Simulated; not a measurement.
# C₁₂H₂₆O: one molecule under many settings

How do the results and run time of C₁₂H₂₆O respond when the settings are drawn wide?

The runs use an electronic-structure code, Gaussian basis; the settings change from run to run.

**1. The geometry**

An earlier PBE0-D4 in a triple-zeta def2 set relaxation fixed the geometry.

SMILES `CCCCCCCCCCCCO`, 39 atoms, charge 0, spin multiplicity 1.

Atoms are counted from 1 here; the program's logs count them from 0.

Bond lengths: C1–C2 1.519 Å, C1–H14 1.094 Å, C1–H15 1.094 Å, C1–H16 1.092 Å, C2–C3 1.521 Å, C2–H17 1.095 Å, C2–H18 1.097 Å, C3–C4 1.524 Å, C3–H19 1.097 Å, C3–H20 1.096 Å, C4–C5 1.526 Å, C4–H21 1.096 Å, C4–H22 1.095 Å, C5–C6 1.523 Å, C5–H23 1.096 Å, C5–H24 1.095 Å, C6–C7 1.520 Å, C6–H25 1.096 Å and more. Angles: C2–C1–H14 111.1°, C2–C1–H15 111.0°, C2–C1–H16 111.7°, H14–C1–H15 107.4°, H14–C1–H16 107.7°, H15–C1–H16 107.7°, C1–C2–C3 112.7°, C1–C2–H17 109.3°, C1–C2–H18 109.7°, C3–C2–H17 109.8°, C3–C2–H18 109.1°, H17–C2–H18 106.0°, C2–C3–C4 114.4°, C2–C3–H19 109.1°, C2–C3–H20 108.8°, C4–C3–H19 109.9°, C4–C3–H20 108.7°, H19–C3–H20 105.6° and more.

Coordinates:

```xyz
39
C12H26O
C     4.28833    0.71759   -2.94662
C     3.59764   -0.50139   -2.36043
C     2.08238   -0.37423   -2.36230
C     1.34604   -1.60846   -1.85663
C     1.67241   -2.01462   -0.42190
C     1.45332   -0.92702    0.62221
C     0.02464   -0.41379    0.70117
C    -0.17354    0.60834    1.80966
C    -1.56860    1.21627    1.85989
C    -2.66365    0.22230    2.22038
C    -4.04785    0.84105    2.37132
C    -4.59226    1.47726    1.10388
O    -4.72554    0.56352    0.03357
H     3.98017    0.88499   -3.98259
H     4.03896    1.62009   -2.38101
H     5.37541    0.60992   -2.93635
H     3.95552   -0.66355   -1.33824
H     3.88368   -1.39636   -2.92603
H     1.79586    0.50213   -1.76802
H     1.74708   -0.15979   -3.38375
H     1.57423   -2.45339   -2.51658
H     0.26809   -1.44081   -1.95183
H     1.06134   -2.88635   -0.16051
H     2.71207   -2.35334   -0.36627
H     1.74274   -1.31977    1.60375
H     2.12754   -0.08367    0.43078
H    -0.65039   -1.26510    0.84703
H    -0.26086    0.04195   -0.25492
H     0.56101    1.41163    1.68042
H     0.05467    0.14283    2.77677
H    -1.78356    1.68317    0.89068
H    -1.58048    2.03167    2.59256
H    -2.70658   -0.58152    1.47650
H    -2.39436   -0.27219    3.16052
H    -4.75317    0.07186    2.70160
H    -4.02338    1.60843    3.15473
H    -3.97234    2.33419    0.80668
H    -5.59766    1.86195    1.28968
H    -3.84894    0.26419   -0.21980
```

**2. SPW92/STO-3G**

Options: charge +1, multiplicity 2.

The input, in.yaml:

```yaml
crystal:
  periodic: [false, false, false]
  atoms:
    - {symbol: C, position_ang: [4.288331, 0.717594, -2.946618]}
    - {symbol: C, position_ang: [3.597642, -0.501388, -2.360433]}
    - {symbol: C, position_ang: [2.082384, -0.374228, -2.362302]}
    - {symbol: C, position_ang: [1.346045, -1.608459, -1.856632]}
    - {symbol: C, position_ang: [1.672415, -2.014618, -0.421903]}
    - {symbol: C, position_ang: [1.453318, -0.927021, 0.622212]}
    - {symbol: C, position_ang: [0.024644, -0.413789, 0.701165]}
    - {symbol: C, position_ang: [-0.173541, 0.608336, 1.809662]}
    - {symbol: C, position_ang: [-1.568599, 1.216274, 1.859891]}
    - {symbol: C, position_ang: [-2.663649, 0.222297, 2.220380]}
    - {symbol: C, position_ang: [-4.047850, 0.841049, 2.371319]}
    - {symbol: C, position_ang: [-4.592264, 1.477262, 1.103879]}
    - {symbol: O, position_ang: [-4.725539, 0.563520, 0.033568]}
    - {symbol: H, position_ang: [3.980168, 0.884992, -3.982593]}
    - {symbol: H, position_ang: [4.038962, 1.620086, -2.381007]}
    - {symbol: H, position_ang: [5.375411, 0.609920, -2.936353]}
    - {symbol: H, position_ang: [3.955521, -0.663546, -1.338244]}
    - {symbol: H, position_ang: [3.883680, -1.396355, -2.926025]}
    - {symbol: H, position_ang: [1.795862, 0.502129, -1.768019]}
    - {symbol: H, position_ang: [1.747082, -0.159794, -3.383747]}
    - {symbol: H, position_ang: [1.574233, -2.453391, -2.516582]}
    - {symbol: H, position_ang: [0.268086, -1.440814, -1.951832]}
    - {symbol: H, position_ang: [1.061345, -2.886351, -0.160510]}
    - {symbol: H, position_ang: [2.712066, -2.353344, -0.366271]}
    - {symbol: H, position_ang: [1.742741, -1.319767, 1.603746]}
    - {symbol: H, position_ang: [2.127538, -0.083666, 0.430785]}
    - {symbol: H, position_ang: [-0.650386, -1.265103, 0.847035]}
    - {symbol: H, position_ang: [-0.260860, 0.041953, -0.254923]}
    - {symbol: H, position_ang: [0.561011, 1.411631, 1.680422]}
    - {symbol: H, position_ang: [0.054668, 0.142832, 2.776767]}
    - {symbol: H, position_ang: [-1.783562, 1.683172, 0.890684]}
    - {symbol: H, position_ang: [-1.580475, 2.031674, 2.592557]}
    - {symbol: H, position_ang: [-2.706580, -0.581523, 1.476500]}
    - {symbol: H, position_ang: [-2.394358, -0.272190, 3.160520]}
    - {symbol: H, position_ang: [-4.753172, 0.071864, 2.701600]}
    - {symbol: H, position_ang: [-4.023378, 1.608430, 3.154733]}
    - {symbol: H, position_ang: [-3.972344, 2.334190, 0.806679]}
    - {symbol: H, position_ang: [-5.597658, 1.861954, 1.289682]}
    - {symbol: H, position_ang: [-3.848940, 0.264188, -0.219799]}
basis:
  gaussian: {orbitals: STO-3G}
total_charge: 1
magnetization: {spin_polarized: true, initial_magnetization: 1}
hamiltonian: {xc: {name: SPW92}}
output: {forces: true}
```

Launch:

```
> dft run in.yaml --threads 11 --pin off --events-out ev --progress --plain --max-ram 174080MiB --backend cpu
```

Standard output, cut to the lines that bear on the results:

```text
Functional definition: SPW92
  name "SPW92"
  cite "Dirac, Proc. Camb. Phil. Soc. 26, 376 (1930) doi:10.1017/S0305004100016108"
  cite "Slater, Phys. Rev. 81, 385 (1951) doi:10.1103/PhysRev.81.385"
  cite "Perdew & Wang, Phys. Rev. B 45, 13244 (1992) doi:10.1103/PhysRevB.45.13244"
[...]
1318 factors; integrals over basis functions are off by at most 5.4e-5 eV
[...]
mean field -14590.02284073 eV, -536.1734499242 hartree, gradient 2.7e-6 eV, S^2 0.750486; 10 other end points of the search recorded, 0 dependent functions left out
[...]
reference -14590.02288721 eV, -536.1734516323 hartree; 53, 52 occupied and 38, 39 virtual orbitals, 1318 factors
Total energy: -14590.02288721 eV, -536.1734516323 hartree
[...]
Atom 32 at    -2.706580    -0.581523     1.476500 Å, force     0.035761    -0.321540    -0.348992 eV/Å
Atom 33 at    -2.394358    -0.272190     3.160520 Å, force     0.007362    -0.078531     0.500125 eV/Å
Atom 34 at    -4.753172     0.071864     2.701600 Å, force    -0.394514    -0.334011     0.089548 eV/Å
Atom 35 at    -4.023378     1.608430     3.154733 Å, force    -0.072132     0.457090     0.138120 eV/Å
Atom 36 at    -3.972344     2.334190     0.806679 Å, force     0.804426     0.541271    -0.254457 eV/Å
Atom 37 at    -5.597658     1.861954     1.289682 Å, force    -0.820704     0.205555     0.125232 eV/Å
Atom 38 at    -3.848940     0.264188    -0.219799 Å, force     4.413245    -1.284795    -0.918645 eV/Å
Dipole moment:    -1.104987     0.277546     0.119777 e Å
```

Run time: 3.7 s. Hardware: 11 threads of AMD EPYC 7R13, shared host.

Largest force 4.724 eV/Å, ⟨S²⟩ 0.750.

**3. B2GP-PLYP/cc-pVDZ**

Edit in.yaml of step 2 so:

```diff
@@ -43,6 +43,3 @@
 basis:
-  gaussian: {orbitals: STO-3G}
-total_charge: 1
-magnetization: {spin_polarized: true, initial_magnetization: 1}
-hamiltonian: {xc: {name: SPW92}}
-output: {forces: true}
+  gaussian: {orbitals: cc-pVDZ}
+hamiltonian: {xc: {name: B2GP-PLYP}}
```

Launch:

```
> dft run in.yaml --threads 11 --pin off --events-out ev --progress --plain --max-ram 174080MiB --backend cuda --devices 0, --max-vram 75GiB
```

Standard output, cut to the lines that bear on the results:

```text
Functional definition: B2GP-PLYP
  name "B2GP-PLYP"
  cite "Karton, Tarnopolsky, Lamère, Schatz & Martin, J. Phys. Chem. A 112, 12868 (2008) doi:10.1021/jp801805p"
  cite "Becke, Phys. Rev. A 38, 3098 (1988) doi:10.1103/PhysRevA.38.3098"
  cite "Lee, Yang & Parr, Phys. Rev. B 37, 785 (1988) doi:10.1103/PhysRevB.37.785"
[...]
2817 factors; integrals over basis functions are off by at most 1.3e-3 eV
[...]
mean field -14873.98305798 eV, -546.6087954330 hartree, gradient 3.7e-6 eV, S^2 0.000000; 0 other end points of the search recorded, 0 dependent functions left out
13 core orbitals not correlated: weight in the atoms' cores, before any rotation towards them, 1.000 or more for the frozen orbitals, at most 0.000 for the correlated occupied ones
reference -14873.98324897 eV, -546.6088024518 hartree; 40, 40 occupied and 259, 259 virtual orbitals, 2817 factors
second order -60.16272460 eV of doubles, -0.00000000 eV of singles
Total energy: -14895.64182983 eV, -547.4047406175 hartree
```

It took 2.6 s on 1 × H100 with 11 threads of AMD EPYC 7R13, shared host.

**4. rPW86-PBE/cc-pVTZ**

Options: charge +1, multiplicity 2, restricted open-shell orbitals, atoms shaken by 0.08 Å, D3(BJ) dispersion, high accuracy.

The input, in.yaml:

```yaml
crystal:
  periodic: [false, false, false]
  atoms:
    - {symbol: C, position_ang: [4.166620, 0.661868, -2.963433]}
    - {symbol: C, position_ang: [3.606798, -0.374020, -2.436200]}
    - {symbol: C, position_ang: [1.918629, -0.438766, -2.356897]}
    - {symbol: C, position_ang: [1.310614, -1.529825, -1.801797]}
    - {symbol: C, position_ang: [1.650303, -1.940392, -0.495976]}
    - {symbol: C, position_ang: [1.344810, -0.934598, 0.639379]}
    - {symbol: C, position_ang: [0.037487, -0.444287, 0.650324]}
    - {symbol: C, position_ang: [-0.145459, 0.426287, 1.903526]}
    - {symbol: C, position_ang: [-1.563768, 1.234714, 1.832984]}
    - {symbol: C, position_ang: [-2.762138, 0.414213, 2.180931]}
    - {symbol: C, position_ang: [-4.105193, 0.900595, 2.258312]}
    - {symbol: C, position_ang: [-4.599673, 1.552808, 1.106060]}
    - {symbol: O, position_ang: [-4.858971, 0.709492, 0.154850]}
    - {symbol: H, position_ang: [3.877162, 0.835853, -3.961890]}
    - {symbol: H, position_ang: [4.011053, 1.572728, -2.345141]}
    - {symbol: H, position_ang: [5.564563, 0.648734, -2.890208]}
    - {symbol: H, position_ang: [3.949727, -0.657395, -1.400777]}
    - {symbol: H, position_ang: [3.760980, -1.436614, -2.701022]}
    - {symbol: H, position_ang: [1.769268, 0.563864, -1.786883]}
    - {symbol: H, position_ang: [1.829895, -0.238539, -3.398477]}
    - {symbol: H, position_ang: [1.544432, -2.535515, -2.374953]}
    - {symbol: H, position_ang: [0.348928, -1.530483, -2.110693]}
    - {symbol: H, position_ang: [0.963940, -2.914888, -0.043141]}
    - {symbol: H, position_ang: [2.616967, -2.424999, -0.345620]}
    - {symbol: H, position_ang: [1.852240, -1.335837, 1.707038]}
    - {symbol: H, position_ang: [2.194323, -0.155999, 0.342679]}
    - {symbol: H, position_ang: [-0.695667, -1.275623, 0.800186]}
    - {symbol: H, position_ang: [-0.236934, -0.003551, -0.214854]}
    - {symbol: H, position_ang: [0.591460, 1.413123, 1.629407]}
    - {symbol: H, position_ang: [0.052647, 0.184256, 2.779595]}
    - {symbol: H, position_ang: [-1.802351, 1.540464, 0.880120]}
    - {symbol: H, position_ang: [-1.548642, 2.129280, 2.448016]}
    - {symbol: H, position_ang: [-2.643331, -0.443605, 1.491426]}
    - {symbol: H, position_ang: [-2.311675, -0.273729, 3.177275]}
    - {symbol: H, position_ang: [-4.892116, 0.163337, 2.607564]}
    - {symbol: H, position_ang: [-4.031683, 1.643376, 3.217727]}
    - {symbol: H, position_ang: [-4.016454, 2.329797, 0.715923]}
    - {symbol: H, position_ang: [-5.693554, 1.804767, 1.175562]}
    - {symbol: H, position_ang: [-3.916590, 0.172902, -0.247512]}
basis:
  gaussian: {orbitals: cc-pVTZ}
total_charge: 1
magnetization: {spin_polarized: false, initial_magnetization: 1}
hamiltonian: {xc: {name: rPW86-PBE}, dispersion: d3bj}
accuracy: high
output: {forces: true}
```

Same command.

Standard output, cut to the lines that bear on the results:

```text
Functional definition: rPW86-PBE
  name "rPW86-PBE"
  cite "Murray, Lee & Langreth, J. Chem. Theory Comput. 5, 2754 (2009) doi:10.1021/ct900365q"
  cite "Perdew, Burke & Ernzerhof, Phys. Rev. Lett. 77, 3865 (1996) doi:10.1103/PhysRevLett.77.3865"
  parent pbe
[...]
14176 factors; integrals over basis functions are off by at most 1.8e-7 eV
[...]
Atom 35 at    -4.031683     1.643376     3.217727 Å, force    -0.624769    -0.916843    -2.053269 eV/Å
Atom 36 at    -4.016454     2.329797     0.715923 Å, force     1.129523     1.962566    -0.152654 eV/Å
Atom 37 at    -5.693554     1.804767     1.175562 Å, force     0.836709     1.488733     1.289956 eV/Å
Atom 38 at    -3.916590     0.172902    -0.247512 Å, force    -3.328165     1.823065     1.526138 eV/Å
Dipole moment:     0.321602    -0.007492    -0.363186 e Å
```

Run time: 41 s. Hardware: 1 × H100 with 11 threads of AMD EPYC 7R13, shared host; peak host memory 4.8 GiB.

Largest force 13.261 eV/Å.

**5. B2PLYP/aug-cc-pVTZ**

Set apart from the defaults: atoms shaken by 0.03 Å, relativity set to none, the search for lower states set to full.

The input, in.yaml:

```yaml
crystal:
  periodic: [false, false, false]
  atoms:
    - {symbol: C, position_ang: [4.306341, 0.719186, -2.944281]}
    - {symbol: C, position_ang: [3.637790, -0.517918, -2.287146]}
    - {symbol: C, position_ang: [2.122270, -0.414211, -2.388517]}
    - {symbol: C, position_ang: [1.368724, -1.608201, -1.849158]}
    - {symbol: C, position_ang: [1.681176, -2.041083, -0.424234]}
    - {symbol: C, position_ang: [1.486500, -0.904518, 0.644710]}
    - {symbol: C, position_ang: [0.052474, -0.426001, 0.690260]}
    - {symbol: C, position_ang: [-0.188331, 0.629582, 1.816681]}
    - {symbol: C, position_ang: [-1.573035, 1.192136, 1.842588]}
    - {symbol: C, position_ang: [-2.685036, 0.178743, 2.227378]}
    - {symbol: C, position_ang: [-4.015170, 0.847907, 2.350122]}
    - {symbol: C, position_ang: [-4.557660, 1.510775, 1.051937]}
    - {symbol: O, position_ang: [-4.705020, 0.625763, 0.033916]}
    - {symbol: H, position_ang: [4.018440, 0.890566, -3.951822]}
    - {symbol: H, position_ang: [4.080015, 1.631356, -2.353708]}
    - {symbol: H, position_ang: [5.410748, 0.597251, -2.972138]}
    - {symbol: H, position_ang: [4.037418, -0.715383, -1.328456]}
    - {symbol: H, position_ang: [3.861763, -1.423341, -2.967411]}
    - {symbol: H, position_ang: [1.791573, 0.488191, -1.793074]}
    - {symbol: H, position_ang: [1.778763, -0.185159, -3.372287]}
    - {symbol: H, position_ang: [1.557013, -2.436469, -2.543838]}
    - {symbol: H, position_ang: [0.249548, -1.444808, -2.000995]}
    - {symbol: H, position_ang: [1.104975, -2.789211, -0.148285]}
    - {symbol: H, position_ang: [2.686384, -2.320723, -0.332578]}
    - {symbol: H, position_ang: [1.802290, -1.344948, 1.593500]}
    - {symbol: H, position_ang: [2.169619, -0.075409, 0.426355]}
    - {symbol: H, position_ang: [-0.607398, -1.281049, 0.837554]}
    - {symbol: H, position_ang: [-0.271440, 0.008194, -0.230137]}
    - {symbol: H, position_ang: [0.511393, 1.365210, 1.639705]}
    - {symbol: H, position_ang: [0.068647, 0.161394, 2.772842]}
    - {symbol: H, position_ang: [-1.738354, 1.715489, 0.875940]}
    - {symbol: H, position_ang: [-1.525275, 2.048047, 2.534885]}
    - {symbol: H, position_ang: [-2.773567, -0.639265, 1.512935]}
    - {symbol: H, position_ang: [-2.388743, -0.305738, 3.139106]}
    - {symbol: H, position_ang: [-4.764451, 0.063872, 2.695076]}
    - {symbol: H, position_ang: [-4.031445, 1.607113, 3.209585]}
    - {symbol: H, position_ang: [-3.958379, 2.358523, 0.764291]}
    - {symbol: H, position_ang: [-5.570400, 1.822949, 1.261820]}
    - {symbol: H, position_ang: [-3.820741, 0.302493, -0.217426]}
basis:
  gaussian: {orbitals: aug-cc-pVTZ}
hamiltonian: {xc: {name: B2PLYP}, pseudopotentials: {relativity: none}}
scf: {lower_state_search: full}
output: {forces: true}
```

Same command.

Standard output:

```text
Functional definition: B2PLYP
  name "B2PLYP"
  cite "Grimme, J. Chem. Phys. 124, 034108 (2006) doi:10.1063/1.2148954"
  cite "Becke, Phys. Rev. A 38, 3098 (1988) doi:10.1103/PhysRevA.38.3098"
  cite "Lee, Yang & Parr, Phys. Rev. B 37, 785 (1988) doi:10.1103/PhysRevB.37.785"
  parameter a = 0.53
  parameter c = 0.27
  exchange = (1 - a)*b88_x + a*exact_x
  correlation = (1 - c)*lyp_c + c*(mp2_os + mp2_ss)
6675 factors; integrals over basis functions are off by at most 1.1e-3 eV
mean field evaluation 1: about -14862.5162 eV, gradient 9.9e1 eV
mean field evaluation 2: about -14862.6361 eV, gradient 9.9e1 eV
mean field evaluation 4: about -14885.6711 eV, gradient 7.5e0 eV
mean field evaluation 8: about -14885.7953 eV, gradient 9.1e-1 eV
mean field evaluation 16: about -14885.7969 eV, gradient 2.8e-4 eV
mean field -14885.79685769 eV, -547.0429445647 hartree, gradient 9.3e-6 eV, S^2 0.000000; 0 other end points of the search recorded, 0 dependent functions left out
13 core orbitals not correlated: weight in the atoms' cores, before any rotation towards them, 1.000 or more for the frozen orbitals, at most 0.000 for the correlated occupied ones
reference -14885.79721088 eV, -547.0429575443 hartree; 40, 40 occupied and 1143, 1143 virtual orbitals, 6675 factors
second order -78.31267712 eV of doubles, -0.00000000 eV of singles
the calculation of the forces begins
Total energy: -14906.94163371 eV, -547.8200007507 hartree
Atom 0 at     4.306341     0.719186    -2.944281 Å, force     1.062207    -0.136863     1.725136 eV/Å
Atom 1 at     3.637790    -0.517918    -2.287146 Å, force    -0.177130    -0.693678    -3.899512 eV/Å
Atom 2 at     2.122270    -0.414211    -2.388517 Å, force    -0.418896     1.518778     2.548595 eV/Å
Atom 3 at     1.368724    -1.608201    -1.849158 Å, force    -1.557183    -0.600229    -0.983186 eV/Å
Atom 4 at     1.681176    -2.041083    -0.424234 Å, force     1.398432     4.983424    -0.627837 eV/Å
Atom 5 at     1.486500    -0.904518     0.644710 Å, force     0.200984    -0.687083    -0.986022 eV/Å
Atom 6 at     0.052474    -0.426001     0.690260 Å, force    -0.319371     0.178806     1.558849 eV/Å
Atom 7 at    -0.188331     0.629582     1.816681 Å, force    -0.438921    -2.867344    -0.420326 eV/Å
Atom 8 at    -1.573035     1.192136     1.842588 Å, force    -0.197883     0.743597    -0.199306 eV/Å
Atom 9 at    -2.685036     0.178743     2.227378 Å, force     0.947481     0.945458    -0.787001 eV/Å
Atom 10 at    -4.015170     0.847907     2.350122 Å, force    -1.943082     0.280902     1.675650 eV/Å
Atom 11 at    -4.557660     1.510775     1.051937 Å, force    -0.207916     0.342764     2.508174 eV/Å
Atom 12 at    -4.705020     0.625763     0.033916 Å, force     0.804649    -1.880449    -2.150935 eV/Å
Atom 13 at     4.018440     0.890566    -3.951822 Å, force    -0.589243    -0.013056    -0.838394 eV/Å
Atom 14 at     4.080015     1.631356    -2.353708 Å, force     0.152326    -0.445591    -0.359527 eV/Å
Atom 15 at     5.410748     0.597251    -2.972138 Å, force    -0.601266     0.131322     0.176497 eV/Å
Atom 16 at     4.037418    -0.715383    -1.328456 Å, force     0.135405    -0.102863     1.034927 eV/Å
Atom 17 at     3.861763    -1.423341    -2.967411 Å, force     0.184506     1.075175     1.159299 eV/Å
Atom 18 at     1.791573     0.488191    -1.793074 Å, force     0.319937    -0.645614    -0.444985 eV/Å
Atom 19 at     1.778763    -0.185159    -3.372287 Å, force     0.127341    -0.049049    -0.926600 eV/Å
Atom 20 at     1.557013    -2.436469    -2.543838 Å, force     0.144226    -0.181183     0.225299 eV/Å
Atom 21 at     0.249548    -1.444808    -2.000995 Å, force     1.274635    -0.021533     0.443920 eV/Å
Atom 22 at     1.104975    -2.789211    -0.148285 Å, force    -2.719799    -3.758579     1.160840 eV/Å
Atom 23 at     2.686384    -2.320723    -0.332578 Å, force     1.503316    -0.709252    -0.108801 eV/Å
Atom 24 at     1.802290    -1.344948     1.593500 Å, force    -0.169144     0.233642     0.132240 eV/Å
Atom 25 at     2.169619    -0.075409     0.426355 Å, force    -0.112130    -0.083728     0.097431 eV/Å
Atom 26 at    -0.607398    -1.281049     0.837554 Å, force    -0.020664    -0.143748     0.128192 eV/Å
Atom 27 at    -0.271440     0.008194    -0.230137 Å, force     0.040689     0.388141    -0.829988 eV/Å
Atom 28 at     0.511393     1.365210     1.639705 Å, force     1.494604     1.895994    -0.193141 eV/Å
Atom 29 at     0.068647     0.161394     2.772842 Å, force    -0.078603     0.081641     0.025165 eV/Å
Atom 30 at    -1.738354     1.715489     0.875940 Å, force    -0.260685    -0.607310     0.265700 eV/Å
Atom 31 at    -1.525275     2.048047     2.534885 Å, force    -0.527149    -0.377834     0.214234 eV/Å
Atom 32 at    -2.773567    -0.639265     1.512935 Å, force     0.207892     0.056211    -0.278895 eV/Å
Atom 33 at    -2.388743    -0.305738     3.139106 Å, force     0.037746    -0.128842     0.634721 eV/Å
Atom 34 at    -4.764451     0.063872     2.695076 Å, force     0.641990     0.896015    -0.588599 eV/Å
Atom 35 at    -4.031445     1.607113     3.209585 Å, force     0.211577    -0.776379    -1.252037 eV/Å
Atom 36 at    -3.958379     2.358523     0.764291 Å, force     0.261995     0.525686    -0.017629 eV/Å
Atom 37 at    -5.570400     1.822949     1.261820 Å, force    -0.161450     0.556209     0.196841 eV/Å
Atom 38 at    -3.820741     0.302493    -0.217426 Å, force    -0.651424     0.076444    -0.018989 eV/Å
Dipole moment:     0.341272     0.022786     0.144046 e Å
```

Run time: 34 s. Hardware: 1 × H100 with 11 threads of AMD EPYC 7R13, shared host; peak host memory 29 GiB.

Largest force 5.214 eV/Å, dipole 1.78 D.

(Continued in part 2 of 3.)
